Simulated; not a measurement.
# Ca2P: one candidate of a structure search, part 2 of 4

The task: take a trial cell of Ca2P to zero force and stress, then test the end with a random kick.

DFT PBE, scalar-relativistic, plane waves, PAW. Earlier steps stand in the parts before.

### 3 Final relaxation

Input file input.yaml:

```yaml
crystal:
  lattice:
    - [7.48256352, 0.0, 0.0]
    - [-3.74128176, 6.4800901, 0.0]
    - [0.0, 0.0, 3.90441502]
  atoms:
    - { symbol: Ca, position: [0.5, 0.5, 0.0] }
    - { symbol: Ca, position: [0.0, 0.5, 0.0] }
    - { symbol: Ca, position: [0.5, 0.0, 0.0] }
    - { symbol: Ca, position: [0.0, 0.0, 0.5] }
    - { symbol: P, position: [0.33333333, 0.66666667, 0.5] }
    - { symbol: P, position: [0.66666667, 0.33333333, 0.5] }
basis:
  ecutwfc: 420
kpoints:
  mp_grid: { grid: [6, 6, 10] }
hamiltonian:
  xc: pbe
scf:
  occupations: { method: gaussian, width: 0.01 }
output:
  forces: true
  stress: true
  eigenvalues: true
  write_density: true
  write_potential: true
  elf: true
  volumetric_format: npy
relax:
  adjacent_minimum: "off"
  f_tol: 0.01
  max_steps: 80
  cell: { stress_tol: 0.05 }
```

Command:

```console
$ dft run input.yaml --threads 1 --pin off --max-ram 2560MiB --backend cpu --events-out ev --progress --plain --runs-dir out
```

What it wrote:

```text
Warning: RAYON_NUM_THREADS=1 ignored (pool sized by the plan → 1); use --threads N
Engine: dft, aarch64-unknown-linux-gnu
Pseudopotentials: kind: paw
Pseudopotential: Ca, paw, valence charge 10, recommended cutoff 420 eV (normal), Ca.paw
Pseudopotential: P, paw, valence charge 5, recommended cutoff 420 eV (normal), P.paw
Functional definition: PBE
  parameter kappa = 0.804
  parameter beta = 0.06672455060314922
  exchange = pbe_x(kappa = kappa, mu = beta*pi^2/3)
  correlation = pbe_c(beta = beta)
Crystal: 6 atoms, lattice volume = 189.316 Å³
Basis set: ecut = 420 eV, 3697 PW (Γ), exchange–correlation on 108×108×54 points (8 copies of the dense FFT grid, shifted against one another)
Bands: 31, of which v1, the nominal top of the filled ones, is band 25 counted from 1 (24 counted from 0)
Symmetry: 24 space group operations
Space group: P6/mmm (ITA 191), of the structure as read, at distance tolerance 5.7e-5 Å
k-points: 42 of 360
Non-local potential: Ca, projectors of the file, l = 0: 3, l = 1: 2, l = 2: 2
Non-local potential: P, projectors of the file, l = 0: 2, l = 1: 2, l = 2: 2
PAW form: soft (Blöchl's): semilocal exchange-correlation on the pseudo side does not see the compensation charge
PAW one-centre angular grid: Ca, 110 points (default); XC on 64 Gauss nodes
PAW one-centre angular grid: P, 110 points (default); XC on 64 Gauss nodes
Initial density: superposition of atomic densities (neutral atoms: chi_scale 0, normalization atom), corrected by the library's trained network
Initial wavefunctions: pseudopotential atomic-orbital guess
Functional: x = pbe(κ = 0.804, μ = 0.2195149727645171), c = pbe(β = 0.06672455060314922)
SCF iter   1: F=—  HF=-8783.752759 eV  |F-HF|=—  |Δ(HF+E_count)|=         —  Δρ=3.43e-3  dr2=8.13e-2  ethr=1.77e-3  ⟨swp⟩=13.9  Hψ=8103  notcnv=0
preconditioner: auto → Resta (q_TF=auto, 2.185 Å⁻¹)  ε∞=6.6  [insulator: Δε(μ)=0.295 eV  Ē_g=4.825 eV  σ=0.010 eV  W_gap=1.00  n_scr=32 (ndim 8)  ℏωp=11.4 eV  f_vac=0.000  D(μ)=0.00/eV (n_scr^D=0)  ε∞_Penn≈6.6]
SCF iter   2: F=—  HF=-8783.737949 eV  |F-HF|=—  |Δ(HF+E_count)|=   1.48e-2  Δρ=1.91e-3  dr2=2.32e-2  ethr=1.63e-4  ⟨swp⟩=4.0  Hψ=2351  notcnv=0  defer=43
SCF iter   3: F=—  HF=-8783.731714 eV  |F-HF|=—  |Δ(HF+E_count)|=   6.23e-3  Δρ=7.08e-4  dr2=2.67e-3  ethr=4.63e-5  ⟨swp⟩=4.1  Hψ=2082  notcnv=0  defer=46
SCF iter   4: F=—  HF=-8783.731108 eV  |F-HF|=—  |Δ(HF+E_count)|=   6.06e-4  Δρ=1.87e-4  dr2=1.71e-4  ethr=5.33e-6  ⟨swp⟩=4.1  Hψ=2361  notcnv=0  defer=46
SCF iter   5: F=—  HF=-8783.731083 eV  |F-HF|=—  |Δ(HF+E_count)|=   2.42e-5  Δρ=4.67e-5  dr2=8.99e-6  ethr=3.41e-7  ⟨swp⟩=2.0  Hψ=1739  notcnv=0  defer=46
SCF iter   6: F=—  HF=-8783.731116 eV  |F-HF|=—  |Δ(HF+E_count)|=   3.22e-5  Δρ=1.06e-5  dr2=3.35e-7  ethr=1.80e-8  ⟨swp⟩=2.2  Hψ=1890  notcnv=0  defer=46
SCF iter   7: F=-8783.731116 eV  HF=-8783.731116 eV  |F-HF|=9.28e-9  |Δ(HF+E_count)|=   1.39e-7  Δρ=3.19e-6  dr2=2.89e-8  ethr=2.00e-10  ⟨swp⟩=18.4  Hψ=9958  notcnv=0
SCF 1 converged in 7 iterations: F = -8783.731116 eV  dr2 = 2.89e-8
relax step   1: F+E_penalty+E_count = -8783.73111583 eV  Δ(F+E_penalty+E_count) = +0.000e0 eV  max|allowed force component| = 1.095e-16 eV/Å  Δτ_max = 0.0000 Å  P = -1.128 GPa  Ω = 189.316 Å³  (7 SCF iters, dr2 threshold 1.00e-7 eV, accepted)
Crystal: 6 atoms, lattice volume = 183.038 Å³
Basis set: ecut = 420 eV, 3541 PW (Γ), exchange–correlation on 108×108×54 points (8 copies of the dense FFT grid, shifted against one another)
Initial density: handed on by an earlier stage of this run
Initial wavefunctions: those handed on with the density
iter 1 solved again at ethr=2.63e-5 eV; its pass at ethr=3.10e-3 eV (dr2=1.31e-2 eV) is discarded
SCF iter   1: F=—  HF=-8783.886707 eV  |F-HF|=—  |Δ(HF+E_count)|=         —  Δρ=2.43e-3  dr2=1.31e-2  ethr=2.63e-5  ⟨swp⟩=2.8  Hψ=9265  notcnv=0
preconditioner: auto → Resta (q_TF=auto, 2.198 Å⁻¹)  ε∞=6.8  [insulator: Δε(μ)=0.435 eV  Ē_g=4.826 eV  σ=0.010 eV  W_gap=1.00  n_scr=32 (ndim 8)  ℏωp=11.6 eV  f_vac=0.000  D(μ)=0.00/eV (n_scr^D=0)  ε∞_Penn≈6.8]
SCF iter   2: F=—  HF=-8783.886603 eV  |F-HF|=—  |Δ(HF+E_count)|=   1.04e-4  Δρ=1.33e-3  dr2=2.71e-3  ethr=2.61e-5  ⟨swp⟩=2.4  Hψ=1841  notcnv=0
SCF iter   3: F=—  HF=-8783.887611 eV  |F-HF|=—  |Δ(HF+E_count)|=   1.01e-3  Δρ=3.72e-4  dr2=2.65e-4  ethr=5.43e-6  ⟨swp⟩=3.0  Hψ=1921  notcnv=0
SCF iter   4: F=—  HF=-8783.887788 eV  |F-HF|=—  |Δ(HF+E_count)|=   1.77e-4  Δρ=5.95e-5  dr2=1.42e-5  ethr=5.29e-7  ⟨swp⟩=2.4  Hψ=1896  notcnv=0
SCF iter   5: F=-8783.887787 eV  HF=-8783.887787 eV  |F-HF|=8.78e-8  |Δ(HF+E_count)|=   4.62e-7  Δρ=1.15e-5  dr2=3.49e-7  ethr=1.20e-9  ⟨swp⟩=11.5  Hψ=10668  notcnv=0
the search or the solves at the SCF's close seem to have found levels that the self-consistency loop had missed (the run counts 2). By its estimate they hold under 1e-12 electrons; where the run keeps them, the occupations were computed again with them
SCF 2 converged in 5 iterations: F = -8783.887787 eV  dr2 = 3.49e-7
relax step   2: F+E_penalty+E_count = -8783.88778727 eV  Δ(F+E_penalty+E_count) = -1.567e-1 eV  max|allowed force component| = 1.850e-16 eV/Å  Δτ_max = 0.0000 Å  P = -1.140 GPa  Ω = 183.038 Å³  energy of the carried Pulay correction = +3.751e-4 eV  (5 SCF iters, dr2 threshold 6.00e-7 eV, accepted)
Crystal: 6 atoms, lattice volume = 176.193 Å³
Basis set: ecut = 420 eV, 3463 PW (Γ), exchange–correlation on 108×108×54 points (8 copies of the dense FFT grid, shifted against one another)
iter 1 solved again at ethr=1.17e-5 eV; its pass at ethr=3.10e-3 eV (dr2=5.83e-3 eV) is discarded
SCF iter   1: F=—  HF=-8783.908819 eV  |F-HF|=—  |Δ(HF+E_count)|=         —  Δρ=1.00e-3  dr2=6.20e-3  ethr=1.17e-5  ⟨swp⟩=3.0  Hψ=7865  notcnv=0
preconditioner: auto → Resta (q_TF=auto, 2.212 Å⁻¹)  ε∞=6.7  [insulator: Δε(μ)=0.420 eV  Ē_g=4.954 eV  σ=0.010 eV  W_gap=1.00  n_scr=32 (ndim 8)  ℏωp=11.9 eV  f_vac=0.000  D(μ)=0.00/eV (n_scr^D=0)  ε∞_Penn≈6.7]
SCF iter   2: F=—  HF=-8783.907564 eV  |F-HF|=—  |Δ(HF+E_count)|=   1.26e-3  Δρ=6.28e-4  dr2=2.25e-3  ethr=1.17e-5  ⟨swp⟩=2.5  Hψ=1642  notcnv=0
SCF iter   3: F=—  HF=-8783.906971 eV  |F-HF|=—  |Δ(HF+E_count)|=   5.92e-4  Δρ=1.31e-4  dr2=6.34e-5  ethr=4.50e-6  ⟨swp⟩=3.4  Hψ=2044  notcnv=0
SCF iter   4: F=—  HF=-8783.906976 eV  |F-HF|=—  |Δ(HF+E_count)|=   4.37e-6  Δρ=3.90e-5  dr2=3.51e-6  ethr=1.27e-7  ⟨swp⟩=2.9  Hψ=2245  notcnv=0
SCF iter   5: F=-8783.906976 eV  HF=-8783.906976 eV  |F-HF|=1.11e-7  |Δ(HF+E_count)|=   8.19e-7  Δρ=9.85e-6  dr2=3.27e-7  ethr=1.20e-9  ⟨swp⟩=13.1  Hψ=9944  notcnv=0
SCF 3 converged in 5 iterations: F = -8783.906976 eV  dr2 = 3.27e-7
relax step   3: F+E_penalty+E_count = -8783.90697637 eV  Δ(F+E_penalty+E_count) = -1.919e-2 eV  max|allowed force component| = 1.850e-16 eV/Å  Δτ_max = 0.0000 Å  P = +0.333 GPa  Ω = 176.193 Å³  energy of the carried Pulay correction = +7.487e-4 eV  (5 SCF iters, dr2 threshold 6.00e-7 eV, accepted)
Crystal: 6 atoms, lattice volume = 177.861 Å³
Basis set: ecut = 420 eV, 3499 PW (Γ), exchange–correlation on 108×108×54 points (8 copies of the dense FFT grid, shifted against one another)
iter 1 solved again at ethr=6.61e-7 eV; its pass at ethr=3.10e-3 eV (dr2=3.31e-4 eV) is discarded
SCF iter   1: F=—  HF=-8783.908593 eV  |F-HF|=—  |Δ(HF+E_count)|=         —  Δρ=2.38e-4  dr2=2.74e-4  ethr=6.61e-7  ⟨swp⟩=3.1  Hψ=7736  notcnv=0
preconditioner: auto → Resta (q_TF=auto, 2.208 Å⁻¹)  ε∞=6.8  [insulator: Δε(μ)=0.425 eV  Ē_g=4.912 eV  σ=0.010 eV  W_gap=1.00  n_scr=32 (ndim 8)  ℏωp=11.8 eV  f_vac=0.000  D(μ)=0.00/eV (n_scr^D=0)  ε∞_Penn≈6.8]
SCF iter   2: F=—  HF=-8783.908509 eV  |F-HF|=—  |Δ(HF+E_count)|=   8.42e-5  Δρ=1.49e-4  dr2=1.01e-4  ethr=5.47e-7  ⟨swp⟩=1.8  Hψ=1383  notcnv=0
SCF iter   3: F=—  HF=-8783.908486 eV  |F-HF|=—  |Δ(HF+E_count)|=   2.31e-5  Δρ=2.72e-5  dr2=2.85e-6  ethr=2.02e-7  ⟨swp⟩=2.0  Hψ=1686  notcnv=0
SCF iter   4: F=-8783.908485 eV  HF=-8783.908485 eV  |F-HF|=1.31e-8  |Δ(HF+E_count)|=   2.45e-7  Δρ=8.31e-6  dr2=1.77e-7  ethr=6.96e-10  ⟨swp⟩=13.5  Hψ=9932  notcnv=0
SCF 4 converged in 4 iterations: F = -8783.908485 eV  dr2 = 1.77e-7
relax step   4: F+E_penalty+E_count = -8783.90848529 eV  Δ(F+E_penalty+E_count) = -1.509e-3 eV  max|allowed force component| = 3.392e-17 eV/Å  Δτ_max = 0.0000 Å  P = -0.015 GPa  Ω = 177.861 Å³  energy of the carried Pulay correction = +6.551e-4 eV  (4 SCF iters, dr2 threshold 3.48e-7 eV, accepted)
Basis set: ecut = 420 eV, 3499 PW (Γ), exchange–correlation on 96×96×54 points (8 copies of the dense FFT grid, shifted against one another)
Initial wavefunctions: pseudopotential atomic-orbital guess (no wavefunctions were taken with the density)
iter 1 solved again at ethr=1.30e-6 eV; its pass at ethr=3.10e-3 eV (dr2=6.50e-4 eV) is discarded
SCF iter   1: F=—  HF=-8783.908125 eV  |F-HF|=—  |Δ(HF+E_count)|=         —  Δρ=6.35e-5  dr2=9.93e-7  ethr=1.30e-6  ⟨swp⟩=3.7  Hψ=11171  notcnv=0
eigensolver tolerance schedule: the retry pair's looser diagonalisation over-reported the residual by 653.57 of it (diagonalisation noise at 0.38 of the residual, at the tolerance the schedule requests for it); recorded, not acted on — ethr = c·dr2/N_el stays at c = 1.0e-1
preconditioner: auto → Resta (q_TF=auto, 2.208 Å⁻¹)  ε∞=6.8  [insulator: Δε(μ)=0.425 eV  Ē_g=4.915 eV  σ=0.010 eV  W_gap=1.00  n_scr=32 (ndim 8)  ℏωp=11.8 eV  f_vac=0.000  D(μ)=0.00/eV (n_scr^D=0)  ε∞_Penn≈6.8]
SCF iter   2: F=—  HF=-8783.908104 eV  |F-HF|=—  |Δ(HF+E_count)|=   2.13e-5  Δρ=3.30e-5  dr2=3.19e-7  ethr=1.99e-9  ⟨swp⟩=2.8  Hψ=2338  notcnv=0
SCF iter   3: F=—  HF=-8783.908105 eV  |F-HF|=—  |Δ(HF+E_count)|=   6.86e-7  Δρ=3.73e-6  dr2=4.01e-8  ethr=6.39e-10  ⟨swp⟩=2.0  Hψ=2341  notcnv=0
SCF iter   4: F=—  HF=-8783.908105 eV  |F-HF|=—  |Δ(HF+E_count)|=   5.37e-9  Δρ=1.34e-6  dr2=4.80e-9  ethr=8.03e-11  ⟨swp⟩=2.0  Hψ=1664  notcnv=0
SCF iter   5: F=—  HF=-8783.908105 eV  |F-HF|=—  |Δ(HF+E_count)|=  3.27e-11  Δρ=3.41e-7  dr2=4.95e-10  ethr=9.59e-12  ⟨swp⟩=2.0  Hψ=1677  notcnv=0
SCF iter   6: F=-8783.908105 eV  HF=-8783.908105 eV  |F-HF|=1.46e-11  |Δ(HF+E_count)|=  2.00e-11  Δρ=8.53e-8  dr2=2.28e-11  ethr=1.00e-12  ⟨swp⟩=6.9  Hψ=7447  notcnv=0
SCF 5 converged in 6 iterations: F = -8783.908105 eV  dr2 = 2.28e-11
relax step   5: F+E_penalty+E_count = -8783.90810477 eV  Δ(F+E_penalty+E_count) = +3.805e-4 eV  max|allowed force component| = 1.388e-17 eV/Å  Δτ_max = 0.0000 Å  P = -0.016 GPa  Ω = 177.861 Å³  stress off target by 1.73e-2 GPa  SCF on the basis re-selected at this cell (its energy is not comparable with the rows above)  (6 SCF iters)
basis re-selected at this cell: Δ(F+E_penalty+E_count) = +3.805e-4 eV, ΔP = -0.001 GPa vs the last step (what re-selecting the basis moved, of the pressure what is left beyond the Pulay correction that the steps carried, after the strain that the cell walked since its last selection, with what the two solves' SCF thresholds leave and, on support functions, any second-order correction that the steps lacked; it is no measure of the basis error at this ecutwfc). The dense FFT grid was sized anew with the basis: this SCF ran on 48×48×27 points, the steps before it on 54×54×27, so part of this shift can come from that change (see relax.cell in the input reference). This SCF's stress stands 1.73e-2 GPa from its target on what of the cell is left free (relax.cell.stress_tol is 5.00e-2 GPa) and its largest allowed force component is 1.39e-17 eV/Å (relax.f_tol is 1.00e-2 eV/Å): within both
SCF converged after 6 iterations
Free energy (F): -8783.908105 eV
Harris-Foulkes:  -8783.908105 eV  (|F-HF|=1.46e-11)
Internal energy: -8783.908105 eV  (E = F + TS)
E sigma→0 (E₀):  -8783.908105 eV
Fermi energy:    6.201014 eV
--- Per-component energies (eV) ---
  E_band       = -619.023499
  E_kinetic    = 1249.068540
  E_local      = -3406.194761  (includes V_loc(G=0)·N_el)
  E_nonlocal   = 322.146135
  E_hartree    = 1147.261548
  E_xc         = -671.401853
  E_vxc        = -805.515790  (∫ρ·V_xc dr)
  E_paw        = -4571.931889  (= ΣΔE_a)
  E_vpaw       = -273.050668  (= ΣTr[D̂ρ^β])
  E_aug_tail   = -0.000018  (compensation charges beyond the density's cutoff)
  E_ewald      = -2852.855805
  E_smearing   = -0.000000  (= −TS)
  E_closure    = -0.000000  (closes the sum)
  Σ components = -8783.908105   (vs F -8783.908105, Δ=0.00e0)
--- Forces (eV/Å), atoms counted from 1 ---
  atom   1  Ca     0.00000000    -0.00000000     0.00000000
  atom   2  Ca    -0.00000000    -0.00000000    -0.00000000
  atom   3  Ca     0.00000000    -0.00000000     0.00000000
  atom   4  Ca     0.00000000     0.00000000     0.00000000
  atom   5  P      0.00000000     0.00000000     0.00000000
  atom   6  P      0.00000000     0.00000000    -0.00000000
  max |Σ_I F_I| component: 2.78e-17 eV/Å
--- Stress (GPa, compression-positive) ---
       -0.015431       0.000000       0.000000
        0.000000      -0.015431      -0.000000
        0.000000      -0.000000      -0.017326
  P = ⅓ Tr σ = -0.0161 GPa (-0.161 kbar)
--- Band table (eV; the first three rows and the last of 42) ---
  k-point 0: bands = ["-36.5271", "-34.6384", "-34.6137", "-34.6137", "-17.5159", "-17.5159", "-17.3817", "-15.8334", "-15.8334", "-15.8149", "-15.7245", "-15.5930", "-15.5541", "-15.5541", "-15.5359", "-15.5359", "-3.5255", "-2.5911", "3.2130", "3.2130", "3.9511", "4.5817", "4.6884", "4.6884", "5.8010", "6.8989", "7.7702", "7.7702", "7.9764", "8.3653", "8.3653"]
  k-point 1: bands = ["-36.5268", "-34.6380", "-34.6134", "-34.6134", "-17.5154", "-17.5154", "-17.3864", "-15.8328", "-15.8328", "-15.8125", "-15.7241", "-15.6014", "-15.5604", "-15.5604", "-15.5352", "-15.5352", "-3.4612", "-2.6065", "3.3028", "3.3028", "4.0240", "4.5375", "4.6606", "4.6606", "5.1908", "7.3364", "7.8120", "7.8120", "7.9380", "7.9380", "8.1946"]
  k-point 2: bands = ["-36.5261", "-34.6371", "-34.6126", "-34.6126", "-17.5140", "-17.5140", "-17.3984", "-15.8312", "-15.8312", "-15.8059", "-15.7230", "-15.6235", "-15.5767", "-15.5767", "-15.5334", "-15.5334", "-3.2832", "-2.6471", "3.5568", "3.5568", "3.9388", "4.4299", "4.5883", "4.5883", "4.6041", "7.4901", "7.4901", "7.7102", "7.9040", "7.9040", "8.7256"]
  k-point 41: bands = ["-36.5244", "-34.6225", "-34.6225", "-34.6104", "-17.5108", "-17.5108", "-17.4304", "-15.8124", "-15.7758", "-15.7758", "-15.6582", "-15.6582", "-15.6495", "-15.6495", "-15.6191", "-15.5435", "-2.7315", "-2.7315", "3.1979", "3.1979", "3.6887", "4.4400", "4.4400", "5.1388", "5.9356", "6.4522", "6.4522", "7.5697", "7.9437", "7.9437", "8.4043"]
--- Relaxed structure (4 steps of the walk, 4 accepted, 1 SCFs on fresh bases) ---
  F+E_penalty+E_count = -8783.90810477 eV   max|allowed force component| = 1.388e-17 eV/Å   (the final SCF, on the basis selected at the relaxed cell)
  cell:  # Å, volume = 177.8613 Å³
    - [7.131782513090862, -7.110924899552355e-34, -8.36579399947336e-35]
    - [-3.565891256545431, 6.176304830602312, -1.5220399740926671e-18]
    - [-4.3652862608802255e-35, -9.17066838122101e-19, 4.037891955783886]
  atoms:
    - { symbol: Ca, position: [0.5, 0.5, 0.0] }
    - { symbol: Ca, position: [2.7755575615628914e-17, 0.5, 0.0] }
    - { symbol: Ca, position: [0.49999999999999994, 1.0360975970978222e-34, -1.3701938379172732e-36] }
    - { symbol: Ca, position: [-1.2037062152420224e-34, -1.4444474582904269e-34, 0.5] }
    - { symbol: P, position: [0.33333333333333337, 0.6666666666666667, 0.5] }
    - { symbol: P, position: [0.6666666666666666, 0.33333333333333337, 0.5] }
```

It took 80 s on 1 thread of Arm Neoverse V1, shared host; peak memory 0.51 GiB.

Step by step:

```
step  energy from step 1 (eV/cell)  largest force component (eV/Å)  pressure (GPa)  volume (Å³)
   1                        0.0000                          0.0000           -1.13       189.32
   2                       -0.1567                          0.0000           -1.14       183.04
   3                       -0.1759                          0.0000            0.33       176.19
   4                       -0.1774                          0.0000           -0.01       177.86
   5                       -0.1770                          0.0000           -0.02       177.86
```

Step 1 is the start. Step 5 repeats the geometry before it on a plane-wave basis chosen anew for that cell, so its energy need not be comparable with the rows above.

|  | before | after | change |
| --- | --- | --- | --- |
| a (Å) | 7.483 | 7.132 | -4.7 % |
| b (Å) | 7.483 | 7.132 | -4.7 % |
| c (Å) | 3.904 | 4.038 | +3.4 % |
| volume (Å³/atom) | 31.55 | 29.64 | -6.1 % |
| shortest distance (Å) | 2.912 | 2.884 | -1.0 % |
| space group (0.01 Å) | P6/mmm | P6/mmm | same |

The run keeps the 24 symmetry operations of the start, so it could not have lowered the symmetry.

Density in a lattice plane of the grid's cell (edges 7.13 and 7.13 Å, at 0.500 of the third edge), which holds Ca and P.

Ten even steps from '0' (0.03 e/Å³) to '9' (6.84 e/Å³):
```
741000000000000000000157
200000000000000000000123
000000000000000000000000
000000000000000000000000
000000000000000000000000
000000000000000000000000
000000000000000000000000
000000000000000000000000
000000000000000000000000
000000000000000000000000
000000000000000000000000
000000000000000000000000
000000000000000000000000
000000000000000000000000
000000000000000000000000
000000000000000000000000
000000000000000000000000
232100000000000000000000
775100000000000000000014
983000000000000000000038
```
Columns run along the first of these edges and rows up along the second, over one cell in 24 and 20 even steps from the bottom left corner. Atoms in the plane (fractional): Ca at (1.00, 1.00), P at (0.33, 0.67), P at (0.67, 0.33).

ELF in the same plane.

Ten even steps from ' ' (0.01) to '@' (0.87):
```
@@@@%%::    ..::::::::::::::::::::..    --%%@@@@
@@##::    ::--==++**********++==--..    ==%%@@@@
--..  ..--++**##%%%%@@@@%%%%##++==::    ::++****
    ..--++##%%@@@@@@@@@@@@%%##**==..            
....--++##%%@@@@**==##@@@@%%##++--....          
..::--**%%@@@@--    ==@@@@%%**--......::::::::..
..::==##@@@@++    ..%%@@%%**--....::--==++==--::
..::++%%@@@@++::--##@@%%**--....--++**####**==::
..::++%%@@@@@@%%@@@@%%**::..::==**%%%%%%%%##++::
..::++%%@@@@@@@@@@%%++::..::++%%@@@@@@@@@@%%++::
..::++##%%%%%%%%**==::..::**%%@@@@%%@@@@@@%%++::
..::==**####**++--....--**%%@@##--::++@@@@%%++::
..::--==++==--::....--**%%@@%%..    ++@@@@##==::
....::::::::......--**%%@@@@==    --@@@@%%**--::
..          ....--++##%%@@@@##==**@@@@%%##++--..
              ..==**##%%@@@@@@@@@@@@%%##++--..  
--****++::    ::==++##%%%%@@@@%%%%##**++--..  ..
@@@@@@%%==    ..--==++**********++==--::    ::##
@@@@@@%%--    ..::::::::::::::::::::..    ::%%@@
%%@@@@##..  ..........................  ..##@@@@
```
Columns run along the first of these edges and rows up along the second, over one cell in 24 and 20 even steps from the bottom left corner. Atoms in the plane (fractional): Ca at (1.00, 1.00), P at (0.33, 0.67), P at (0.67, 0.33).

Both are smooth fields of the valence electrons: close to the nuclei they are not physical.

Maxima of ELF outside the ion cores: 0.94 between the atoms, 2.1 Å from Ca; 0.87 in the shell around P, 1.1 Å from P.

(Continued in part 3 of 4.)
